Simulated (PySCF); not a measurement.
# From one method to the next for CdN (quartet), part 2 of 4

PySCF 2.14.0; each run moves one setting of the base script, with the edits that it forces. The steps go on from the part before.

**3. Lda,vwn (ROKS)**

Edit 1 changes functional: none (Hartree–Fock) → lda,vwn; SCF type: ROHF → ROKS; step after the SCF: nevpt2 → analyze.

File input.py:

```python
from pyscf import gto, dft

mol = gto.M(
    atom='Cd 0 0 0; N 0 0 1.952',
    basis='crenbl',
    ecp={'Cd': 'crenbl', 'N': 'crenbl'},
    charge=0,
    spin=3,
    verbose=4,
)
mf = dft.ROKS(mol, xc='lda,vwn')
mf.kernel()
mf.mulliken_pop()
mf.dip_moment()
print('orbital energies (hartree):', mf.mo_energy[..., max(0, mol.nelec[1]-3):mol.nelec[0]+3].round(4))
```

On the command line:

```sh
$ OMP_NUM_THREADS=1 python input.py
```

The program printed:

```text
[... 20 set-up lines left out, the same as in an earlier log ...]
******** <class 'pyscf.dft.roks.ROKS'> ********
method = ROKS
[... 13 set-up lines left out, the same as in an earlier log ...]
XC library pyscf.dft.libxc version 7.0.0
    S. Lehtola, C. Steigemann, M. J.T. Oliveira, and M. A.L. Marques.,  SoftwareX 7, 1–5 (2018)
XC functionals = lda,vwn
    P. A. M. Dirac.,  Math. Proc. Cambridge Philos. Soc. 26, 376 (1930)
    F. Bloch.,  Z. Phys. 57, 545 (1929)
    S. H. Vosko, L. Wilk, and M. Nusair.,  Can. J. Phys. 58, 1200 (1980)
radial grids:
    Treutler-Ahlrichs [JCP 102, 346 (1995); DOI:10.1063/1.469408] (M4) radial grids
[... 1 set-up line left out, the same as in an earlier log ...]
becke partition: Becke, JCP 88, 2547 (1988); DOI:10.1063/1.454033
pruning grids: <function nwchem_prune>
grids dens level: 3
symmetrized grids: False
atomic radii adjust function: <function treutler_atomic_radii_adjust>
small_rho_cutoff = 0
[... 1 set-up line left out, the same as in an earlier log ...]
tot grids = 36296
init E= -142.507356719336
  HOMO = -0.499080098621028  LUMO = -0.358590854693945  gap/eV = 3.82291
cycle= 1 E= -174.556020410393  delta_E=  -32  |g|= 4.02  |ddm|= 6.07
  HOMO = 0.172001064238146  LUMO = 0.176182644023249  gap/eV = 0.11379
cycle= 2 E= -153.010630114934  delta_E= 21.5  |g|= 7.52  |ddm|= 6.86

WARN: HOMO 1.48826675819385 >= LUMO -0.243032962371708

cycle= 3 E= -168.738199264601  delta_E= -15.7  |g|= 3.52  |ddm|= 10.9

WARN: HOMO 0.220018789525009 >= LUMO -0.379755416727933

cycle= 4 E= -175.138294021873  delta_E= -6.4  |g|= 1.31  |ddm|= 28.2
  HOMO = -0.0681567584822411  LUMO = 0.0185664211726273  gap/eV = 2.35986
cycle= 5 E= -173.490589683267  delta_E= 1.65  |g|=  1.7  |ddm|= 25.8
  HOMO = -0.2399865330908  LUMO = -0.0999826011679359  gap/eV = 3.80970
cycle= 6 E= -176.163142714489  delta_E= -2.67  |g|= 0.396  |ddm|= 3.22
  HOMO = -0.139437690215777  LUMO = -0.0293806047145177  gap/eV = 2.99481
cycle= 7 E= -176.212157378856  delta_E= -0.049  |g|= 0.067  |ddm|= 0.815
  HOMO = -0.156572357331803  LUMO = -0.0416258276638825  gap/eV = 3.12785
cycle= 8 E= -176.214321872984  delta_E= -0.00216  |g|= 0.0307  |ddm|= 0.24
  HOMO = -0.1585503897559  LUMO = -0.041704805318405  gap/eV = 3.17953
cycle= 9 E= -176.214679320639  delta_E= -0.000357  |g|= 0.016  |ddm|= 0.0396
  HOMO = -0.159144604633388  LUMO = -0.0413418715285832  gap/eV = 3.20558
cycle= 10 E= -176.214801790948  delta_E= -0.000122  |g|= 0.00449  |ddm|= 0.0304
  HOMO = -0.159022367311196  LUMO = -0.0412181844398304  gap/eV = 3.20562
cycle= 11 E= -176.21480875131  delta_E= -6.96e-06  |g|= 0.000589  |ddm|= 0.00532
  HOMO = -0.158931190877816  LUMO = -0.0411607808893545  gap/eV = 3.20470
cycle= 12 E= -176.214809096074  delta_E= -3.45e-07  |g|= 0.000209  |ddm|= 0.00222
  HOMO = -0.158920411433836  LUMO = -0.0411651393790473  gap/eV = 3.20428
cycle= 13 E= -176.214809123616  delta_E= -2.75e-08  |g|= 1.17e-05  |ddm|= 0.000548
  HOMO = -0.158918909668968  LUMO = -0.0411654246666639  gap/eV = 3.20424
cycle= 14 E= -176.214809123715  delta_E= -9.87e-11  |g|= 1.96e-06  |ddm|= 3.54e-05
  HOMO = -0.158919029028882  LUMO = -0.0411656244651906  gap/eV = 3.20423
Extra cycle  E= -176.214809123712  delta_E= 3.33e-12  |g|= 4.43e-06  |ddm|= 5.39e-06
converged SCF energy = -176.214809123712
 ** Mulliken pop  **
pop of  0 Cd 4s          -1.41268
pop of  0 Cd 5s           2.64518
pop of  0 Cd 6s           0.78173
pop of  0 Cd 7s           1.12102
pop of  0 Cd 8s           0.47953
pop of  0 Cd 4px         -0.12859
pop of  0 Cd 4py         -0.12859
pop of  0 Cd 4pz         -0.13093
pop of  0 Cd 5px          1.27666
pop of  0 Cd 5py          1.27666
pop of  0 Cd 5pz          1.29320
pop of  0 Cd 6px          0.83269
pop of  0 Cd 6py          0.83269
pop of  0 Cd 6pz          0.83105
pop of  0 Cd 7px          0.05401
pop of  0 Cd 7py          0.05401
pop of  0 Cd 7pz          0.24228
pop of  0 Cd 8px          0.00774
pop of  0 Cd 8py          0.00774
pop of  0 Cd 8pz          0.03191
pop of  0 Cd 4dxy         0.26968
pop of  0 Cd 4dyz         0.26647
pop of  0 Cd 4dz^2        0.26556
pop of  0 Cd 4dxz         0.26647
pop of  0 Cd 4dx2-y2      0.26968
pop of  0 Cd 5dxy         0.70935
pop of  0 Cd 5dyz         0.70095
pop of  0 Cd 5dz^2        0.69138
pop of  0 Cd 5dxz         0.70095
pop of  0 Cd 5dx2-y2      0.70935
pop of  0 Cd 6dxy         0.75852
pop of  0 Cd 6dyz         0.75184
pop of  0 Cd 6dz^2        0.75035
pop of  0 Cd 6dxz         0.75184
pop of  0 Cd 6dx2-y2      0.75852
pop of  0 Cd 7dxy         0.26245
pop of  0 Cd 7dyz         0.27109
pop of  0 Cd 7dz^2        0.26171
pop of  0 Cd 7dxz         0.27109
pop of  0 Cd 7dx2-y2      0.26245
pop of  1 N 2s           -0.06023
pop of  1 N 3s            0.94866
pop of  1 N 4s            0.46667
pop of  1 N 5s            0.55437
pop of  1 N 2px           0.01666
pop of  1 N 2py           0.01666
pop of  1 N 2pz           0.02184
pop of  1 N 3px           0.18272
pop of  1 N 3py           0.18272
pop of  1 N 3pz           0.23740
pop of  1 N 4px           0.43996
pop of  1 N 4py           0.43996
pop of  1 N 4pz           0.62161
pop of  1 N 5px           0.32779
pop of  1 N 5py           0.32779
pop of  1 N 5pz           0.35839
 ** Mulliken atomic charges  **
charge of    0Cd =      0.08296
charge of    1N =     -0.08296
Dipole moment(X, Y, Z, Debye):  0.00000,  0.00000, -0.70969
orbital energies (hartree): [-0.4666 -0.4624 -0.274  -0.2256 -0.2256 -0.1589 -0.0412 -0.0412  0.0175]
```

It took 3.6 s on 1 thread of Arm Neoverse N1, shared host.

This run: E(SCF) = -176.214809 Eh, 14 cycles, μ = 0.71 D.

(Continued in part 3 of 4.)
